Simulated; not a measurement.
**MnS (F-43m): the volume at zero pressure**

Where does the pressure of MnS (F-43m) vanish?

Method: DFT PBE+U (U_eff = 3.9 eV on Mn 3d), scalar-relativistic, plane waves, PAW.

These runs use a low cutoff (300 eV) and a coarse mesh on purpose, to show what cheap settings give: their numbers aren't properties of the material.

### Step 1. Starting point

The structure is cubic, space group F-43m (No. 216). Conventional cell: a = 5.600 Å, b = 5.600 Å, c = 5.600 Å, α = 90.00°, β = 90.00°, γ = 90.00°. Mn (site symmetry -43m) is surrounded by 4 S at 2.42 Å. S (site symmetry -43m) is surrounded by 4 Mn at 2.42 Å.

As a file:

```
Mn S
1.0
     0.00000    2.80000    2.80000
     2.80000    0.00000    2.80000
     2.80000    2.80000    0.00000
Mn S
1 1
Direct
  0.00000 0.00000 0.00000
  0.25000 0.25000 0.25000
```

The moments start at Mn 5.00 μB.

### Step 2. First run, at the start cell

Input file input.yaml:

```yaml
crystal:
  lattice:
    - [0.0, 2.8, 2.8]
    - [2.8, 0.0, 2.8]
    - [2.8, 2.8, 0.0]
  atoms:
    - { symbol: Mn, position: [0.0, 0.0, 0.0], spin: 5.0 }
    - { symbol: S, position: [0.25, 0.25, 0.25] }
basis:
  ecutwfc: 300
  ecutrho_ratio: 4
kpoints:
  mp_grid: { grid: [4, 4, 4] }
hamiltonian:
  xc: pbe
  hubbard: { sites: [{ species: Mn, l: d, u_eff: 3.9 }] }
scf:
  occupations: { method: gaussian, width: 0.05 }
output:
  forces: true
  stress: true
  eigenvalues: true
  populations: true
  hubbard: { sites: [{ species: Mn, l: d }] }
magnetization:
  spin_polarized: true
```

Command:

```sh
$ dft run input.yaml --threads 1 --pin off --max-ram 2560MiB --backend cpu --events-out ev --progress --plain --runs-dir out
```

What it wrote:

```text
Warning: basis.ecutwfc = 300 eV is below the records' recommended 420 eV, and the density's cutoff is lower with it unless basis.ecutrho_ratio is high enough to keep the records' density cutoff: compare with a run at a higher cutoff
Warning: basis.ecutrho_ratio = 4 (ecutrho = 1200 eV) is below the records' recommended 1680 eV
Warning: RAYON_NUM_THREADS=1 ignored (pool sized by the plan → 1); use --threads N
Mn: projections on atomic orbitals take those of the free atom [Ne] 3s2 3p6 3d5 4s2, of charge +0.00 (hamiltonian.pseudopotentials.projection_atoms); the dataset's partial waves leave at most 9.0e-7 of an orbital's norm unspanned inside its sphere
S: projections on atomic orbitals take those of the free atom [Ne] 3s2 3p4, of charge +0.00 (hamiltonian.pseudopotentials.projection_atoms); the dataset's partial waves leave at most 1.6e-7 of an orbital's norm unspanned inside its sphere
Engine: dft, aarch64-unknown-linux-gnu
Pseudopotentials: kind: paw
Pseudopotential: Mn, paw, valence charge 15, recommended cutoff 420 eV (normal), Mn.paw
Pseudopotential: S, paw, valence charge 6, recommended cutoff 420 eV (normal), S.paw
Functional definition: PBE
  parameter kappa = 0.804
  parameter beta = 0.06672455060314922
  exchange = pbe_x(kappa = kappa, mu = beta*pi^2/3)
  correlation = pbe_c(beta = beta)
Crystal: 2 atoms, lattice volume = 43.904 Å³
Basis set: ecut = 300 eV, 531 PW (Γ), exchange–correlation on 48×48×48 points (8 copies of the dense FFT grid, shifted against one another)
Bands: 17, of which v1, the nominal top of the filled ones, is band 11 counted from 1 (10 counted from 0)
Symmetry: 24 space group operations
Space group: F-43m (ITA 216), of the structure as read, at distance tolerance 3.5e-5 Å
Magnetic group: BNS 216.74 (UNI 1576), of the structure as read, at distance tolerance 3.5e-5 Å
k-points: 8 of 64 (time reversal used)
Non-local potential: Mn, projectors of the file, l = 0: 3, l = 1: 2, l = 2: 3, l = 3: 1
Non-local potential: S, projectors of the file, l = 0: 2, l = 1: 2, l = 2: 2
PAW form: soft (Blöchl's): semilocal exchange-correlation on the pseudo side does not see the compensation charge
PAW one-centre angular grid: Mn, 590 points (default); XC on 64 Gauss nodes
PAW one-centre angular grid: S, 110 points (default); XC on 64 Gauss nodes
Initial density: superposition of atomic densities (chi_scale 0.1, normalization cell, long waves kept (reshape's long-wave potential 0.00 eV rms))
Starting moments: Σ|m| = 5 μB on 1 of 2 sites
Initial wavefunctions: pseudopotential atomic-orbital guess
Functional: x = pbe(κ = 0.804, μ = 0.2195149727645171), c = pbe(β = 0.06672455060314922)
SCF iter   1: F=—  HF=-4801.032488 eV  |F-HF|=—  |Δ(HF+E_count)|=         —  Δρ=4.38e-2 (↑3.06e-2 ↓4.38e-2)  dr2=1.96e0  dr2_m=6.09e-2  M=5.000 μB ∫|m|=5.000 μB  β_m=1.00  ethr=3.10e-3  ⟨swp⟩=5.1  Hψ=1276  notcnv=0
preconditioner: auto → none  [insulator: Δε(μ)=1.275 eV  Ē_g=10.768 eV  σ=0.050 eV  W_gap=1.00  n_scr=14 (ndim 8)  ℏωp=20.2 eV  f_vac=0.000  D(μ)=0.00/eV (n_scr^D=0)  ε∞_Penn≈4.5]
SCF iter   2: F=—  HF=-4800.992056 eV  |F-HF|=—  |Δ(HF+E_count)|=   4.04e-2  Δρ=1.11e-2 (↑1.03e-2 ↓1.11e-2)  dr2=2.00e-1  dr2_m=5.46e-3  M=5.000 μB ∫|m|=5.000 μB  β_m=1.00  ethr=3.10e-3  ⟨swp⟩=2.4  Hψ=623  notcnv=0  defer=25
SCF iter   3: F=—  HF=-4801.000837 eV  |F-HF|=—  |Δ(HF+E_count)|=   8.78e-3  Δρ=5.84e-3 (↑5.84e-3 ↓5.43e-3)  dr2=4.20e-2  dr2_m=1.29e-3  M=5.000 μB ∫|m|=5.000 μB  β_m=1.00  ethr=9.50e-4  ⟨swp⟩=2.4  Hψ=416  notcnv=0  defer=25
SCF iter   4: F=—  HF=-4801.010753 eV  |F-HF|=—  |Δ(HF+E_count)|=   9.92e-3  Δρ=2.52e-3 (↑2.52e-3 ↓2.02e-3)  dr2=4.85e-3  dr2_m=2.11e-4  M=5.000 μB ∫|m|=5.000 μB  β_m=1.00  ethr=2.00e-4  ⟨swp⟩=2.3  Hψ=400  notcnv=0  defer=25
SCF iter   5: F=—  HF=-4801.014783 eV  |F-HF|=—  |Δ(HF+E_count)|=   4.03e-3  Δρ=3.76e-4 (↑3.76e-4 ↓3.57e-4)  dr2=1.39e-4  dr2_m=1.30e-5  M=5.000 μB ∫|m|=5.000 μB  β_m=0.30  ethr=2.31e-5  ⟨swp⟩=2.1  Hψ=425  notcnv=0  defer=25
Mixer restart at iter 5: flushing history
spin-set hold released at iteration 5 (site moments contracting): the magnetisation degrees of freedom join the quasi-Newton model from the next iteration; the mixer history was flushed
SCF iter   6: F=—  HF=-4801.015675 eV  |F-HF|=—  |Δ(HF+E_count)|=   8.92e-4  Δρ=3.96e-4 (↑3.55e-4 ↓3.96e-4)  dr2=5.06e-5  dr2_m=3.78e-5  M=5.000 μB ∫|m|=5.000 μB  β_m=0.65  ethr=6.64e-7  ⟨swp⟩=2.4  Hψ=390  notcnv=0  defer=25
SCF iter   7: F=—  HF=-4801.017111 eV  |F-HF|=—  |Δ(HF+E_count)|=   1.44e-3  Δρ=5.54e-4 (↑5.54e-4 ↓1.95e-4)  dr2=5.43e-5  dr2_m=5.45e-5  M=5.000 μB ∫|m|=5.000 μB  β_m=0.77  ethr=2.41e-7  ⟨swp⟩=2.0  Hψ=483  notcnv=0  defer=25
SCF iter   8: F=—  HF=-4801.017134 eV  |F-HF|=—  |Δ(HF+E_count)|=   2.26e-5  Δρ=2.66e-4 (↑2.54e-4 ↓2.66e-4)  dr2=1.09e-4  dr2_m=5.83e-7  M=5.000 μB ∫|m|=5.000 μB  β_m=0.63  ethr=2.41e-7  ⟨swp⟩=2.0  Hψ=434  notcnv=0  defer=25
SCF iter   9: F=—  HF=-4801.017101 eV  |F-HF|=—  |Δ(HF+E_count)|=   3.32e-5  Δρ=1.00e-4 (↑1.00e-4 ↓2.79e-5)  dr2=2.07e-6  dr2_m=1.62e-6  M=5.000 μB ∫|m|=5.000 μB  β_m=0.68  ethr=2.41e-7  ⟨swp⟩=2.0  Hψ=405  notcnv=0  defer=25
SCF iter  10: F=-4801.017100 eV  HF=-4801.017100 eV  |F-HF|=2.02e-8  |Δ(HF+E_count)|=   4.44e-7  Δρ=8.03e-6 (↑8.03e-6 ↓4.17e-6)  dr2=3.03e-8  dr2_m=1.23e-8  M=5.000 μB ∫|m|=5.000 μB  ethr=4.76e-10  ⟨swp⟩=5.3  Hψ=1276  notcnv=0
SCF 1 converged in 10 iterations: F = -4801.017100 eV  dr2 = 3.03e-8
SCF converged after 10 iterations
Magnetization: 5.0000 μB (13.0000 up, 8.0000 down)
Absolute magnetization: 5.0000 μB (∫|ρ↑−ρ↓|, with the PAW one-centre terms)
Spin contamination: 0.0123 ħ² per cell (⟨S²⟩ above its minimum at these occupations)
Per-site moments (μB) at R_I (Å): [(4.349913916659559, 1.0002593413710266), (0.06007017396638605, 1.0002593413710266)]
Free energy (F): -4801.017100 eV
Harris-Foulkes:  -4801.017100 eV  (|F-HF|=2.02e-8)
Internal energy: -4801.017100 eV  (E = F + TS)
E sigma→0 (E₀):  -4801.017100 eV
Fermi energy:    7.836544 eV
--- Per-component energies (eV) ---
  E_band       = -368.933845
  E_kinetic    = 405.472753
  E_local      = -2795.857207  (includes V_loc(G=0)·N_el)
  E_nonlocal   = 282.790117
  E_hartree    = 1146.825631
  E_xc         = -208.199924
  E_vxc        = -229.372551  (∫ρ·V_xc dr)
  E_hubbard    = 0.546472  (on-site DFT+U / exact-exchange correction)
  E_vhub       = -9.128480  (the Hubbard potential's part of the band-sum identity)
  E_paw        = -1908.497767  (= ΣΔE_a)
  E_vpaw       = -316.493476  (= ΣTr[D̂ρ^β])
  E_aug_tail   = -0.000010  (compensation charges beyond the density's cutoff)
  E_ewald      = -1724.097164
  E_smearing   = -0.000000  (= −TS)
  E_closure    = 0.000000  (closes the sum)
  Σ components = -4801.017100   (vs F -4801.017100, Δ=0.00e0)
--- Forces (eV/Å), atoms counted from 1 ---
  atom   1  Mn     0.00000000    -0.00000000     0.00000000
  atom   2  S     -0.00000000     0.00000000     0.00000000
  max |Σ_I F_I| component: 2.78e-17 eV/Å
--- Stress (GPa, compression-positive) ---
        5.473353      -0.000000       0.000000
       -0.000000       5.473353       0.000000
       -0.000000       0.000000       5.473353
  P = ⅓ Tr σ = 5.4734 GPa (54.734 kbar)
--- Band table (eV; the first three rows and the last of 16) ---
  k-point 0 ↑: bands = ["-74.9565", "-43.6813", "-43.6813", "-43.6813", "-6.2361", "1.0427", "1.0427", "1.0427", "2.0401", "2.0401", "7.1896", "7.1896", "7.1896", "8.4813", "13.3014", "13.3014", "13.3014"]
  k-point 1 ↑: bands = ["-74.9565", "-43.6808", "-43.6803", "-43.6803", "-5.9420", "1.0765", "1.1759", "1.1759", "2.0498", "2.0498", "4.7608", "6.6769", "6.6769", "10.1090", "13.2665", "13.8438", "13.8438"]
  k-point 2 ↑: bands = ["-74.9565", "-43.6797", "-43.6784", "-43.6784", "-5.6231", "1.2611", "1.2611", "1.7457", "2.1529", "2.1529", "2.5459", "6.1862", "6.1862", "10.4215", "13.7187", "13.7187", "14.3848"]
  k-point 7 ↓: bands = ["-70.0324", "-38.8533", "-38.8528", "-38.8523", "-5.0673", "3.2182", "3.4189", "4.1193", "8.8037", "9.5834", "10.2932", "10.3822", "10.9130", "13.6247", "14.7308", "15.2151", "15.4996"]
Occupation matrices written to <dir>
--- Löwdin populations: 2 sites ---
  site symbol       q [e]    m [muB]
     0     Mn     13.8364     4.7483
     1      S      7.0166     0.1752
  spilling = 0.006999 (of n_electrons = 21.000000)
--- Occupation matrices: 1 shell (run DFT+U table (all-electron-ortho-atomic); ε = 1.83e-3) ---
  Mn0 d_3D: site group Td (-43m)
  Mn0 d_3D up     Tr n = 4.9719  λ = 0.993 0.993 0.993 0.996 0.996  [3× xz 0.33 (T2 1.00) T2(1.00) | 2× z2 0.50 (E 1.00) E(1.00)]
  Mn0 d_3D dn     Tr n = 0.2698  λ = 0.024 0.024 0.074 0.074 0.074  [2× z2 0.50 (E 1.00) E(1.00) | 3× xz 0.33 (T2 1.00) T2(1.00)]
  Tr n, λ and their labels are of the run-group-symmetrised matrices; stabiliser: 24 of 48 elements of G0×{1,Θ} (closed), max defect 2.3e-15 at τ = 3.9e-4
```

Wall time 1.9 s (1 thread of Arm Neoverse V2, shared host); peak memory 0.28 GiB.

Read off: volume 21.952 Å³/atom, pressure 5.47 GPa, gap on the mesh 1.29 eV, moments in the atoms' spheres Mn 4.35; S 0.06 μB.

### Step 3. The same volume, run 2

input.yaml, as its differences from that of step 2:

```diff
@@ -12,3 +12,3 @@
 kpoints:
-  mp_grid: { grid: [4, 4, 4] }
+  mp_grid: { grid: [6, 6, 6] }
 hamiltonian:
@@ -18,2 +18,3 @@
   occupations: { method: gaussian, width: 0.05 }
+  lower_state_search: "off"
 output:
@@ -26 +27,7 @@
   spin_polarized: true
+checkpoint:
+  read: start.run
+  write: ck
+  compress: false
+  write_wavefunctions: false
+  write_every: 100000
```

start.run holds the state that an earlier run reached from these same starting moments.

Command:

```sh
$ dft run input.yaml --threads 1 --pin off --max-ram 2560MiB --backend cpu --events-out ev --progress --plain --runs-dir out
```

What it wrote:

```text
Warning: basis.ecutwfc = 300 eV is below the records' recommended 420 eV, and the density's cutoff is lower with it unless basis.ecutrho_ratio is high enough to keep the records' density cutoff: compare with a run at a higher cutoff
Warning: basis.ecutrho_ratio = 4 (ecutrho = 1200 eV) is below the records' recommended 1680 eV
Warning: RAYON_NUM_THREADS=1 ignored (pool sized by the plan → 1); use --threads N
Mn: projections on atomic orbitals take those of the free atom [Ne] 3s2 3p6 3d5 4s2, of charge +0.00 (hamiltonian.pseudopotentials.projection_atoms); the dataset's partial waves leave at most 9.0e-7 of an orbital's norm unspanned inside its sphere
S: projections on atomic orbitals take those of the free atom [Ne] 3s2 3p4, of charge +0.00 (hamiltonian.pseudopotentials.projection_atoms); the dataset's partial waves leave at most 1.6e-7 of an orbital's norm unspanned inside its sphere
[... 9 set-up lines as earlier in the session ...]
Crystal: 2 atoms, lattice volume = 43.904 Å³
Basis set: ecut = 300 eV, 531 PW (Γ), exchange–correlation on 48×48×48 points (8 copies of the dense FFT grid, shifted against one another)
Bands: 17, of which v1, the nominal top of the filled ones, is band 11 counted from 1 (10 counted from 0)
[... 2 set-up lines as earlier in the session ...]
Magnetic group: BNS 216.74 (UNI 1576), of the structure as read, at distance tolerance 3.5e-5 Å
k-points: 16 of 216 (time reversal used)
[... 5 set-up lines as earlier in the session ...]
Initial density: read from a saved state, or passed on in memory by an earlier SCF of this step, an earlier step, the calling program or the single point that the run made first
Stability of the state it starts from, as read at its close in the collinear treatment: not read negative (Ritz values of 1 − χ₀K, real part plus size of imaginary part, from 0.88 to 0.97, by its mixing steps under the symmetry group of the SCF that read it); its run was given moments
Starting moments: Σ|m| = 5 μB on 1 of 2 sites; this step starts from the density that it was given
[... 2 set-up lines as earlier in the session ...]
iter 1 solved again at ethr=4.75e-7 eV; its pass at ethr=3.10e-3 eV (dr2=9.98e-5 eV) is discarded
SCF iter   1: F=—  HF=-4801.030889 eV  |F-HF|=—  |Δ(HF+E_count)|=         —  Δρ=3.77e-4 (↑3.77e-4 ↓6.94e-5)  dr2=1.32e-4  dr2_m=1.13e-5  M=5.000 μB ∫|m|=5.000 μB  β_m=0.30  ethr=4.75e-7  ⟨swp⟩=2.9  Hψ=3945  notcnv=0
preconditioner: auto → none  [insulator: Δε(μ)=1.292 eV  Ē_g=10.658 eV  σ=0.050 eV  W_gap=1.00  n_scr=14 (ndim 8)  ℏωp=20.2 eV  f_vac=0.040  D(μ)=0.00/eV (n_scr^D=0)  ε∞_Penn≈4.6]
SCF iter   2: F=—  HF=-4801.030867 eV  |F-HF|=—  |Δ(HF+E_count)|=   2.22e-5  Δρ=2.08e-4 (↑2.08e-4 ↓8.04e-5)  dr2=2.41e-5  dr2_m=6.40e-6  M=5.000 μB ∫|m|=5.000 μB  β_m=0.42  ethr=4.75e-7  ⟨swp⟩=2.2  Hψ=683  notcnv=0
SCF iter   3: F=—  HF=-4801.030875 eV  |F-HF|=—  |Δ(HF+E_count)|=   8.19e-6  Δρ=8.58e-5 (↑8.58e-5 ↓6.66e-5)  dr2=1.40e-6  dr2_m=1.96e-6  M=5.000 μB ∫|m|=5.000 μB  β_m=0.62  ethr=1.15e-7  ⟨swp⟩=2.1  Hψ=729  notcnv=0
SCF iter   4: F=—  HF=-4801.030880 eV  |F-HF|=—  |Δ(HF+E_count)|=   4.92e-6  Δρ=3.78e-5 (↑3.78e-5 ↓3.48e-5)  dr2=1.42e-6  dr2_m=1.71e-7  M=5.000 μB ∫|m|=5.000 μB  β_m=0.51  ethr=6.68e-9  ⟨swp⟩=2.2  Hψ=841  notcnv=0
SCF iter   5: F=-4801.030880 eV  HF=-4801.030880 eV  |F-HF|=1.51e-8  |Δ(HF+E_count)|=   1.64e-7  Δρ=6.41e-6 (↑6.23e-6 ↓6.41e-6)  dr2=7.67e-9  dr2_m=1.37e-8  M=5.000 μB ∫|m|=5.000 μB  ethr=4.76e-10  ⟨swp⟩=2.5  Hψ=1841  notcnv=0
SCF 1 converged in 5 iterations: F = -4801.030880 eV  dr2 = 7.67e-9
SCF converged after 5 iterations
Magnetization: 5.0000 μB (13.0000 up, 8.0000 down)
Absolute magnetization: 5.0000 μB (∫|ρ↑−ρ↓|, with the PAW one-centre terms)
Spin contamination: 0.0130 ħ² per cell (⟨S²⟩ above its minimum at these occupations)
Per-site moments (μB) at R_I (Å): [(4.351526378900767, 1.0002593413710266), (0.054666283797649574, 1.0002593413710266)]
Free energy (F): -4801.030880 eV
Harris-Foulkes:  -4801.030880 eV  (|F-HF|=1.51e-8)
Internal energy: -4801.030880 eV  (E = F + TS)
E sigma→0 (E₀):  -4801.030880 eV
Fermi energy:    7.827123 eV
--- Per-component energies (eV) ---
  E_band       = -369.147241
  E_kinetic    = 405.348403
  E_local      = -2795.616817  (includes V_loc(G=0)·N_el)
  E_nonlocal   = 282.821890
  E_hartree    = 1146.649328
  E_xc         = -208.179306
  E_vxc        = -229.346743  (∫ρ·V_xc dr)
  E_hubbard    = 0.545213  (on-site DFT+U / exact-exchange correction)
  E_vhub       = -9.127226  (the Hubbard potential's part of the band-sum identity)
  E_paw        = -1908.502416  (= ΣΔE_a)
  E_vpaw       = -316.523416  (= ΣTr[D̂ρ^β])
  E_aug_tail   = -0.000010  (compensation charges beyond the density's cutoff)
  E_ewald      = -1724.097164
  E_smearing   = -0.000000  (= −TS)
  E_closure    = -0.000000  (closes the sum)
  Σ components = -4801.030880   (vs F -4801.030880, Δ=0.00e0)
--- Forces (eV/Å), atoms counted from 1 ---
  atom   1  Mn     0.00000000    -0.00000000     0.00000000
  atom   2  S     -0.00000000     0.00000000     0.00000000
  max |Σ_I F_I| component: 2.78e-17 eV/Å
--- Stress (GPa, compression-positive) ---
        5.368560       0.000000      -0.000000
        0.000000       5.368560       0.000000
       -0.000000       0.000000       5.368560
  P = ⅓ Tr σ = 5.3686 GPa (53.686 kbar)
--- Band table (eV; the first three rows and the last of 32) ---
  k-point 0 ↑: bands = ["-74.9670", "-43.6913", "-43.6913", "-43.6913", "-6.2455", "1.0352", "1.0352", "1.0352", "2.0314", "2.0314", "7.1806", "7.1806", "7.1806", "8.4715", "13.2954", "13.2954", "13.2954"]
  k-point 1 ↑: bands = ["-74.9670", "-43.6911", "-43.6911", "-43.6895", "-6.1004", "1.0300", "1.1052", "1.1052", "2.0270", "2.0270", "5.7496", "6.9182", "6.9182", "9.5874", "13.1213", "13.6526", "13.6526"]
  k-point 2 ↑: bands = ["-74.9670", "-43.6908", "-43.6899", "-43.6899", "-5.7966", "1.2172", "1.2172", "1.2192", "2.0752", "2.0752", "3.7933", "6.4234", "6.4234", "10.3431", "13.6971", "13.8372", "13.8372"]
  k-point 15 ↓: bands = ["-70.0420", "-38.8622", "-38.8606", "-38.8604", "-5.0865", "2.9071", "3.7692", "4.1540", "8.7460", "9.5940", "10.2882", "10.3434", "10.8010", "13.1134", "14.2060", "16.1114", "16.1693"]
Occupation matrices written to <dir>
--- Löwdin populations: 2 sites ---
  site symbol       q [e]    m [muB]
     0     Mn     13.8373     4.7517
     1      S      7.0135     0.1696
  spilling = 0.007105 (of n_electrons = 21.000000)
--- Occupation matrices: 1 shell (run DFT+U table (all-electron-ortho-atomic); ε = 1.56e-3) ---
  Mn0 d_3D: site group Td (-43m)
  Mn0 d_3D up     Tr n = 4.9714  λ = 0.993 0.993 0.993 0.996 0.996  [3× xz 0.33 (T2 1.00) T2(1.00) | 2× z2 0.50 (E 1.00) E(1.00)]
  Mn0 d_3D dn     Tr n = 0.2685  λ = 0.024 0.024 0.073 0.073 0.073  [2× z2 0.50 (E 1.00) E(1.00) | 3× xz 0.33 (T2 1.00) T2(1.00)]
  Tr n, λ and their labels are of the run-group-symmetrised matrices; stabiliser: 24 of 48 elements of G0×{1,Θ} (closed), max defect 2.4e-15 at τ = 3.3e-4
```

It took 2.2 s on 1 thread of Arm Neoverse V2, shared host; peak memory 0.28 GiB.

This gives: volume 21.952 Å³/atom, pressure 5.37 GPa, gap on the mesh 1.29 eV, moments in the atoms' spheres Mn 4.35; S 0.05 μB.

(Part 1 of 2 ends here.)
